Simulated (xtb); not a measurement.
# A workflow on P2 (diphosphorus)

Aim: a structure relaxation (singlet P2, GFN2-xTB), then a geometry optimisation (singlet AlH2ClO2, GFN2-xTB), then a structure relaxation (singlet AlP2H2ClO2, GFN2-xTB) of P2 and its partners. 

The calculation is run with xtb 6.7.1 later snapshot.

**The experiment to reproduce.**

Huber and Herzberg, Constants of Diatomic Molecules quotes, for the gas: bond length 1.8934 Å.

The results are compared with them further down.

## (1) The structure to begin with

P2 has 2 atoms, charge 0, and is taken as a singlet. As SMILES, `P#P`. Geometry: the measured bond length. The run starts from this shape.

Bond lengths: P1–P2 1.893 Å.

## (2) A geometry optimisation at GFN2-xTB (run 1)

The input, geom.xyz:

```xyz
2
start
P      0.00000     0.00000     0.00000
P      0.00000     0.00000     1.89340
```

Started as:

```console
$ xtb geom.xyz -o tight --gfn2 > run.log 2> xtb.err
```

The log of the run:

```text
* xtb version 6.7.1
[...]
          :  # basis functions                  20          :
[...]
          :  # electrons                        10          :
[...]
          :  Hamiltonian                  GFN2-xTB          :
[...]
          :  net charge                          0          :
          :  unpaired electrons                  0          :
[...]
   *** convergence criteria satisfied after 8 iterations ***
[...]
   *** GEOMETRY OPTIMIZATION CONVERGED AFTER 5 ITERATIONS ***
[...]
   *** convergence criteria satisfied after 3 iterations ***
[...]
         ::                     SUMMARY                     ::
         :::::::::::::::::::::::::::::::::::::::::::::::::::::
         :: total energy              -5.006123695300 Eh    ::
         :: gradient norm              0.000117660337 Eh/a0 ::
         :: HOMO-LUMO gap              2.492309892565 eV    ::
         ::.................................................::
         :: SCC energy                -5.045322974277 Eh    ::
         :: -> isotropic ES           -0.000888349913 Eh    ::
         :: -> anisotropic ES          0.000008842444 Eh    ::
         :: -> anisotropic XC          0.001397631396 Eh    ::
         :: -> dispersion             -0.001111574198 Eh    ::
         :: repulsion energy           0.039199278977 Eh    ::
         :: add. restraining           0.000000000000 Eh    ::
         :: total charge               0.000000000000 e     ::
         :::::::::::::::::::::::::::::::::::::::::::::::::::::
[...]
         5        2.0000           -0.3851539             -10.4806 (HOMO)
         6                         -0.2935632              -7.9883 (LUMO)
[...]
     #   Z          covCN         q      C6AA      α(0)
     1  15          0.981     0.000   187.059    25.419
     2  15          0.981    -0.000   187.059    25.419
[...]
     #   Z sym  total        # sym  WBO       # sym  WBO       # sym  WBO
 ---------------------------------------------------------------------------
     1  15      3.083 --     2      3.083
     2  15      3.083 --     1      3.083
 ---------------------------------------------------------------------------
[...]
molecular dipole:
                 x           y           z       tot (Debye)
 q only:        0.000       0.000      -0.000
   full:        0.000      -0.000      -0.000       0.000
molecular quadrupole (traceless):
[...]
          | TOTAL ENERGY               -5.006123695300 Eh   |
          | GRADIENT NORM               0.000117660337 Eh/α |
          | HOMO-LUMO GAP               2.492309892565 eV   |
           -------------------------------------------------
[...]
```

Standard error:

```text
normal termination of xtb
```

It also wrote xtbopt.xyz:

```text
2
 energy: -5.006123695300 gnorm: 0.000117660337 xtb: 6.7.1
P            0.00000000000000        0.00000000000000       -0.01390416542060
P            0.00000000000000        0.00000000000000        1.90730416542060
```

It took 0.026 s on 1 thread of Arm Neoverse V2, shared host.

The path in brief:

```tsv
step	energy from the first frame kept (eV)
0	0.0000
1	-0.0063
2	-0.0191
3	-0.0192
4	-0.0192
```

After the run. Bond lengths: P1–P2 1.921 Å.

## (3) AlH2ClO2: a geometry optimisation at GFN2-xTB (run 2)

The input, mol.xyz:

```xyz
6
AlClH2O2
O     -0.28264     1.22750    -0.72930
Al    -0.15317    -0.29465    -0.10514
O      0.80501    -0.59357     1.20037
Cl    -1.14252    -1.88713    -0.87897
H     -0.63019     1.84374    -1.35670
H      1.40351    -0.29589     1.86975
```

Started as:

```console
$ xtb --opt tight --gfn 2 -P 1 -- mol.xyz | tee xtb.out
```

The log of the run, cut to the lines that bear on the results:

```text
* xtb version 6.7.1
[...]
          :  # basis functions                  30          :
[...]
          :  # electrons                        24          :
[...]
          :  Hamiltonian                  GFN2-xTB          :
[...]
          :  net charge                          0          :
          :  unpaired electrons                  0          :
[...]
   *** convergence criteria satisfied after 14 iterations ***
[...]
   *** GEOMETRY OPTIMIZATION CONVERGED AFTER 1 ITERATIONS ***
[...]
   *** convergence criteria satisfied after 3 iterations ***
[...]
         ::                     SUMMARY                     ::
         :::::::::::::::::::::::::::::::::::::::::::::::::::::
         :: total energy             -14.960454806626 Eh    ::
         :: gradient norm              0.000323463427 Eh/a0 ::
         :: HOMO-LUMO gap              4.733901878217 eV    ::
         ::.................................................::
         :: SCC energy               -15.044628179073 Eh    ::
         :: -> isotropic ES            0.095114254807 Eh    ::
         :: -> anisotropic ES          0.002462495169 Eh    ::
         :: -> anisotropic XC         -0.003504788610 Eh    ::
         :: -> dispersion             -0.002708784127 Eh    ::
         :: repulsion energy           0.084173372447 Eh    ::
         :: add. restraining           0.000000000000 Eh    ::
         :: total charge              -0.000000000000 e     ::
         :::::::::::::::::::::::::::::::::::::::::::::::::::::
[...]
        12        2.0000           -0.4292260             -11.6798 (HOMO)
        13                         -0.2552583              -6.9459 (LUMO)
[...]
molecular dipole:
                 x           y           z       tot (Debye)
 q only:        0.225       0.664       0.085
   full:        0.274       0.774       0.113       2.106
molecular quadrupole (traceless):
[...]
          | TOTAL ENERGY              -14.960454806626 Eh   |
          | GRADIENT NORM               0.000323463427 Eh/α |
          | HOMO-LUMO GAP               4.733901878217 eV   |
           -------------------------------------------------
[...]
```

Standard error:

```text
normal termination of xtb
```

It also wrote xtbopt.xyz:

```text
6
 energy: -14.960454806626 gnorm: 0.000323463427 xtb: 6.7.1
O           -0.28264000000000        1.22750000000000       -0.72930000000000
Al          -0.15317000000000       -0.29465000000000       -0.10514000000000
O            0.80501000000000       -0.59357000000000        1.20037000000000
Cl          -1.14252000000000       -1.88713000000000       -0.87897000000000
H           -0.63019000000000        1.84374000000000       -1.35670000000000
H            1.40351000000000       -0.29589000000000        1.86975000000000
```

Wall time 0.026 s (1 thread of Arm Neoverse V2, shared host).

## (4) AlP2H2ClO2: a structure relaxation at GFN2-xTB (run 3)

The input, detailed.inp:

```
$chrg 0
$spin 0
$end
```

The input, struc.xyz:

```xyz
8
start
P      0.00000     0.00000    -0.94670
P      0.00000     0.00000     0.94670
O     -2.69369    -3.72503    -1.27747
Al    -3.02808    -2.40534    -0.34480
O     -2.35496    -2.23375     1.14828
Cl    -4.26908    -0.91917    -0.94882
H     -2.79241    -4.23174    -2.06972
H     -1.79522    -2.55030     1.84209
```

Started as:

```console
$ xtb struc.xyz --opt tight --input detailed.inp -P 1 | tee struc.out
```

The log of the run, cut to the lines that bear on the results:

```text
* xtb version 6.7.1
[...]
          :  # basis functions                  50          :
[...]
          :  # electrons                        34          :
[...]
          :  Hamiltonian                  GFN2-xTB          :
[...]
          :  net charge                          0          :
          :  unpaired electrons                  0          :
[...]
   *** convergence criteria satisfied after 16 iterations ***
[...]
   *** GEOMETRY OPTIMIZATION CONVERGED AFTER 35 ITERATIONS ***
[...]
   *** convergence criteria satisfied after 3 iterations ***
[...]
         ::                     SUMMARY                     ::
         :::::::::::::::::::::::::::::::::::::::::::::::::::::
         :: total energy             -19.995539774424 Eh    ::
         :: gradient norm              0.000647976907 Eh/a0 ::
         :: HOMO-LUMO gap              2.286201076530 eV    ::
         ::.................................................::
         :: SCC energy               -20.107845799426 Eh    ::
         :: -> isotropic ES            0.101333482626 Eh    ::
         :: -> anisotropic ES         -0.008672106297 Eh    ::
         :: -> anisotropic XC          0.001726818681 Eh    ::
         :: -> dispersion             -0.008190151102 Eh    ::
         :: repulsion energy           0.112306025002 Eh    ::
         :: add. restraining           0.000000000000 Eh    ::
         :: total charge              -0.000000000000 e     ::
         :::::::::::::::::::::::::::::::::::::::::::::::::::::
[...]
        17        2.0000           -0.3850051             -10.4765 (HOMO)
        18                         -0.3009888              -8.1903 (LUMO)
[...]
molecular dipole:
                 x           y           z       tot (Debye)
 q only:        1.532      -0.065       0.356
   full:        1.135      -0.454       0.389       3.261
molecular quadrupole (traceless):
[...]
          | TOTAL ENERGY              -19.995539774424 Eh   |
          | GRADIENT NORM               0.000647976907 Eh/α |
          | HOMO-LUMO GAP               2.286201076530 eV   |
           -------------------------------------------------
[...]
```

Standard error:

```text
normal termination of xtb
```

It took 0.28 s on 1 thread of Arm Neoverse V2, shared host.

Steps, from the record of the run:

```tsv
step	energy from the first frame kept (eV)
0	0.0000
2	-0.0895
4	-0.3910
6	-0.4543
8	-0.4975
10	-0.5118
12	-0.5200
14	-0.5327
16	-0.5412
18	-0.5518
20	-0.5609
22	-0.5665
24	-0.5725
26	-0.5743
28	-0.5765
30	-0.5770
32	-0.5771
34	-0.5771
```

After the run. Bond lengths: P1–P2 1.938 Å, P1–Al4 2.598 Å, O3–Al4 1.649 Å, Al4–O5 1.708 Å, Al4–Cl6 2.050 Å, O3–H7 0.943 Å, O5–H8 0.952 Å. Angles: P2–P1–Al4 78.5°, P1–Al4–O3 94.9°, P1–Al4–O5 96.4°, P1–Al4–Cl6 102.6°, O3–Al4–O5 117.1°, O3–Al4–Cl6 121.0°, O5–Al4–Cl6 116.2°, Al4–O3–H7 169.2°, Al4–O5–H8 142.9°.

## (5) Results

```
                                       quantity          value
       run 1, GFN2-xTB: total energy at the end    -5.00612 Eh
                 run 1, GFN2-xTB: dipole moment         0.00 D
                   run 1, GFN2-xTB: HOMO energy      -10.48 eV
                   run 1, GFN2-xTB: LUMO energy       -7.99 eV
                 run 1, GFN2-xTB: HOMO–LUMO gap        2.49 eV
                   run 1, GFN2-xTB: bond length        1.921 Å
             run 1, GFN2-xTB: dispersion energy   -2.92 kJ/mol
run 1, GFN2-xTB: mean polarisability (D4 model)     50.8 bohr³
              AlH2ClO2: total energy at the end   -14.96045 Eh
                        AlH2ClO2: dipole moment         2.11 D
                          AlH2ClO2: HOMO energy      -11.68 eV
                          AlH2ClO2: LUMO energy       -6.95 eV
                        AlH2ClO2: HOMO–LUMO gap        4.73 eV
                    AlH2ClO2: dispersion energy   -7.11 kJ/mol
       AlH2ClO2: mean polarisability (D4 model)     54.9 bohr³
            AlP2H2ClO2: total energy at the end   -19.99554 Eh
                      AlP2H2ClO2: dipole moment         3.26 D
                        AlP2H2ClO2: HOMO energy      -10.48 eV
                        AlP2H2ClO2: LUMO energy       -8.19 eV
                      AlP2H2ClO2: HOMO–LUMO gap        2.29 eV
                  AlP2H2ClO2: dispersion energy  -21.50 kJ/mol
     AlP2H2ClO2: mean polarisability (D4 model)    100.8 bohr³
```

In words: The optimisation (run 1, GFN2-xTB) took 5 steps and changed the energy by -0.019 eV. Experiment gives 1.893 Å for the bond length (Huber and Herzberg, Constants of Diatomic Molecules), so the computed value is 0.028 Å (1.5 %) too high. The optimisation (AlP2H2ClO2) took 35 steps and changed the energy by -0.577 eV.
